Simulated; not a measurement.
# MgO (P6_3mc): band-curvature effective masses by finite differences

Wanted for MgO (P6_3mc): band-curvature effective masses by finite differences.

All numbers are computed with an electronic-structure code through its Python package. Level of theory: DFT PBEsol, plane waves, PAW.

**1. Starting point**

The structure is hexagonal, space group P6_3mc (No. 186). Conventional cell: a = 3.251 Å, b = 3.251 Å, c = 10.386 Å, α = 90.00°, β = 90.00°, γ = 120.00°. Mg (site symmetry 3m) has 4 O at 1.97 to 1.98 Å as nearest neighbours. Around Mg (site symmetry 3m) lie 4 O at 1.97 to 1.99 Å. Around O (site symmetry 3m) lie 4 Mg at 1.97 Å. Around O (site symmetry 3m) lie 4 Mg at 1.98 to 1.99 Å.

No structure file is read: the coordinates are typed or built in the script.

**2. The code**

File run_mass.py:

```python
"""Effective masses of MgO by finite differences."""

import warnings

import dft
from ase import Atoms
import numpy as np

warnings.simplefilter("ignore", dft.DeckWarning)

atoms = Atoms(
    ["Mg", "Mg", "Mg", "Mg", "O", "O", "O", "O"],
    scaled_positions=[
        [1 / 3, 2 / 3, 0.96966],
        [0.0, 0.0, 0.221],
        [0.0, 0.0, 0.721],
        [2 / 3, 1 / 3, 0.46966],
        [1 / 3, 2 / 3, 0.77984],
        [0.0, 0.0, 0.52949],
        [0.0, 0.0, 0.02949],
        [2 / 3, 1 / 3, 0.27984],
    ],
    cell=[
        [3.25059, 0.0, 0.0],
        [-1.6253, 2.8151, 0.0],
        [0.0, 0.0, 10.38634],
    ],
    pbc=True,
)
system = dft.Crystal.from_ase(atoms)

calculation = (
    system.calculation()
    .kpoints(7, 7, 2)
    .functional(dft.Functional.PBESOL)
    .occupations("fixed")
)
# find the band extrema among the mesh points first
done = calculation.band_table().run()
report = done.report
levels = np.array(report["eigenvalues_ev"])
filled = round(report["n_electrons"] / 2)
edges = {"top filled band": (filled - 1, levels[:, filled - 1].argmax()), "lowest empty band": (filled, levels[:, filled].argmin())}
gap = levels[:, filled].min() - levels[:, filled - 1].max()
print(f"gap on the mesh {gap:.3f} eV")
if gap <= 0.05:
    print("no gap: band-edge masses have no meaning here")
    edges = {}
reciprocal = 2 * np.pi * np.linalg.inv(done.lattice.cell_ang).T
step = 0.03  # 1/A

# second differences give the curvature tensor; masses are hbar^2/m_e = 7.61996 eV A^2 over its eigenvalues
pairs = [(0, 1), (0, 2), (1, 2)]
moves = [sign * axis for axis in np.eye(3) for sign in (-1, 1)]
moves += [s1 * np.eye(3)[i] + s2 * np.eye(3)[j] for i, j in pairs for s1 in (1, -1) for s2 in (1, -1)]
for name, (band, index) in edges.items():
    together = int(np.sum(np.abs(levels[index] - levels[index, band]) < 2e-3))
    print(name, "at k =", np.round(report["kpoints_frac"][index], 4), f"E = {levels[index, band]:.4f} eV, degeneracy {together}")
    centre = np.array(report["kpoints_frac"][index]) @ reciprocal
    points = [centre] + [centre + step * move for move in moves]
    table = calculation.band_structure(points, intervals=1, cartesian=True).run().band_structure().channels[0].eigenvalues_ev
    if together > 1:
        level = np.flatnonzero(np.abs(levels[index] - levels[index, band]) < 2e-3)
        along = (table[1, level] + table[2, level] - 2 * table[0, level]) / step ** 2
        print("  degenerate level, no single mass tensor; masses of its branches along x:", np.round(7.61996 / along, 3), "m_e")
        continue
    e = table[:, band]
    hessian = np.diag((e[1:7:2] + e[2:7:2] - 2 * e[0]) / step ** 2)
    for (i, j), (pp, pm, mp, mm) in zip(pairs, e[7:].reshape(3, 4)):
        hessian[i, j] = hessian[j, i] = (pp - pm - mp + mm) / (4 * step ** 2)
    curvatures, axes = np.linalg.eigh(hessian)
    slope = (e[2:7:2] - e[1:7:2]) / (2 * step)
    print("  slope (eV A):", np.round(slope, 3) + 0.0, "" if np.abs(slope).max() < 0.05 else "- no extremum here, so these are local curvatures and no band-edge masses")
    for curvature, axis in zip(curvatures, axes.T):
        print(f"  principal mass {7.61996 / curvature:8.3f} m_e along", np.round(axis, 2) + 0.0)
```

**3. The calls as engine input**

The engine receives this input (first run):

```yaml
crystal:
  lattice:
    - [3.25059, 0.0, 0.0]
    - [-1.6253, 2.8151, 0.0]
    - [0.0, 0.0, 10.38634]
  atoms:
    - { symbol: Mg, position: [0.3333333333333333, 0.6666666666666666, 0.9696599999999999] }
    - { symbol: Mg, position: [0.0, 0.0, 0.22099999999999997] }
    - { symbol: Mg, position: [0.0, 0.0, 0.721] }
    - { symbol: Mg, position: [0.6666666666666666, 0.3333333333333333, 0.46965999999999997] }
    - { symbol: O, position: [0.3333333333333333, 0.6666666666666666, 0.77984] }
    - { symbol: O, position: [0.0, 0.0, 0.52949] }
    - { symbol: O, position: [0.0, 0.0, 0.02949] }
    - { symbol: O, position: [0.6666666666666666, 0.3333333333333333, 0.27984] }
kpoints:
  mp_grid:
    grid: [7, 7, 2]
hamiltonian:
  xc: pbesol
scf:
  occupations:
    method: fixed
output:
  eigenvalues: true
```

**4. Launch**

Started as:

```
> python run_mass.py
```

Log:

```text
gap on the mesh 3.486 eV
top filled band at k = [0. 0. 0.] E = 4.6461 eV, degeneracy 1
  slope (eV A): [0. 0. 0.]
  principal mass   -0.371 m_e along [0. 0. 1.]
  principal mass   -8.696 m_e along [ 1.   -0.01  0.  ]
  principal mass   -8.699 m_e along [0.01 1.   0.  ]
lowest empty band at k = [0. 0. 0.] E = 8.1319 eV, degeneracy 1
  slope (eV A): [0. 0. 0.]
  principal mass    0.335 m_e along [1.   0.06 0.  ]
  principal mass    0.335 m_e along [-0.06  1.    0.  ]
  principal mass    0.331 m_e along [0. 0. 1.]
```

It took 17 s on 1 thread of Arm Neoverse V2, shared host; peak memory 0.39 GiB.

**5. What changed from run to run**

The engine's inputs for the other runs:

Run 2, against run 1:

```diff
@@ -17,0 +18,22 @@
+  band_path:
+    path:
+      - [0.0, 0.0, 0.0]
+      - [-0.015520423993952523, 0.007760235870217724, 0.0]
+      - [0.015520423993952523, -0.007760235870217724, 0.0]
+      - [0.0, -0.013441112408939837, 0.0]
+      - [0.0, 0.013441112408939837, 0.0]
+      - [0.0, 0.0, -0.049591120548992285]
+      - [0.0, 0.0, 0.049591120548992285]
+      - [0.015520423993952523, 0.0056808765387221126, 0.0]
+      - [0.015520423993952523, -0.021201348279157563, 0.0]
+      - [-0.015520423993952523, 0.021201348279157563, 0.0]
+      - [-0.015520423993952523, -0.0056808765387221126, 0.0]
+      - [0.015520423993952523, -0.007760235870217724, 0.049591120548992285]
+      - [0.015520423993952523, -0.007760235870217724, -0.049591120548992285]
+      - [-0.015520423993952523, 0.007760235870217724, 0.049591120548992285]
+      - [-0.015520423993952523, 0.007760235870217724, -0.049591120548992285]
+      - [0.0, 0.013441112408939837, 0.049591120548992285]
+      - [0.0, 0.013441112408939837, -0.049591120548992285]
+      - [0.0, -0.013441112408939837, 0.049591120548992285]
+      - [0.0, -0.013441112408939837, -0.049591120548992285]
+    npoints: 1
@@ -23,2 +44,0 @@
-output:
-  eigenvalues: true
```

Run 3, against run 1:

```diff
@@ -17,0 +18,22 @@
+  band_path:
+    path:
+      - [0.0, 0.0, 0.0]
+      - [-0.015520423993952523, 0.007760235870217724, 0.0]
+      - [0.015520423993952523, -0.007760235870217724, 0.0]
+      - [0.0, -0.013441112408939837, 0.0]
+      - [0.0, 0.013441112408939837, 0.0]
+      - [0.0, 0.0, -0.049591120548992285]
+      - [0.0, 0.0, 0.049591120548992285]
+      - [0.015520423993952523, 0.0056808765387221126, 0.0]
+      - [0.015520423993952523, -0.021201348279157563, 0.0]
+      - [-0.015520423993952523, 0.021201348279157563, 0.0]
+      - [-0.015520423993952523, -0.0056808765387221126, 0.0]
+      - [0.015520423993952523, -0.007760235870217724, 0.049591120548992285]
+      - [0.015520423993952523, -0.007760235870217724, -0.049591120548992285]
+      - [-0.015520423993952523, 0.007760235870217724, 0.049591120548992285]
+      - [-0.015520423993952523, 0.007760235870217724, -0.049591120548992285]
+      - [0.0, 0.013441112408939837, 0.049591120548992285]
+      - [0.0, 0.013441112408939837, -0.049591120548992285]
+      - [0.0, -0.013441112408939837, 0.049591120548992285]
+      - [0.0, -0.013441112408939837, -0.049591120548992285]
+    npoints: 1
@@ -23,2 +44,0 @@
-output:
-  eigenvalues: true
```

Lines on the test bed's own set-up are left out of the output.

**6. Run by run**

The 3 runs, in the order started:

| run | kind of run | energy from run 2 (meV/atom) | gap on the mesh (eV) | SCF cycles | CPU time (s) |
| --- | --- | --- | --- | --- | --- |
| 1 | single point | 0.00 | 3.49 | 7 | 3.2 |
| 2 | band path | 0.00 | 3.49 | 7 | 6.8 |
| 3 | band path | 0.00 | 3.49 | 7 | 6.8 |

**7. Summary of results**

```
                           quantity                                   value
                      runs compared                                       3
  top filled band at k (as printed)  [0. 0. 0.] E = 4.6461 eV, degeneracy 1
          slope (eV A) (as printed)                              [0. 0. 0.]
lowest empty band at k (as printed)  [0. 0. 0.] E = 8.1319 eV, degeneracy 1
```

**Reading.** All 3 runs converged. Notes:
- Along an axis with an odd division the mesh misses the point at one half; a gap read on a finite mesh is an upper bound on this functional's gap.
- The structure comes from a database of computed cells and needn't be a stable or known phase.
- Gaps and levels are Kohn-Sham values on a finite set of k-points.
- The masses are finite-difference curvatures at extrema found on a coarse mesh, which needn't be the true band edges; a step that is long against the gap makes them too heavy. Negative values are curvatures of valence bands (the hole mass is their size). Spin-orbit coupling is left out, and light masses scale with the Kohn-Sham gap.
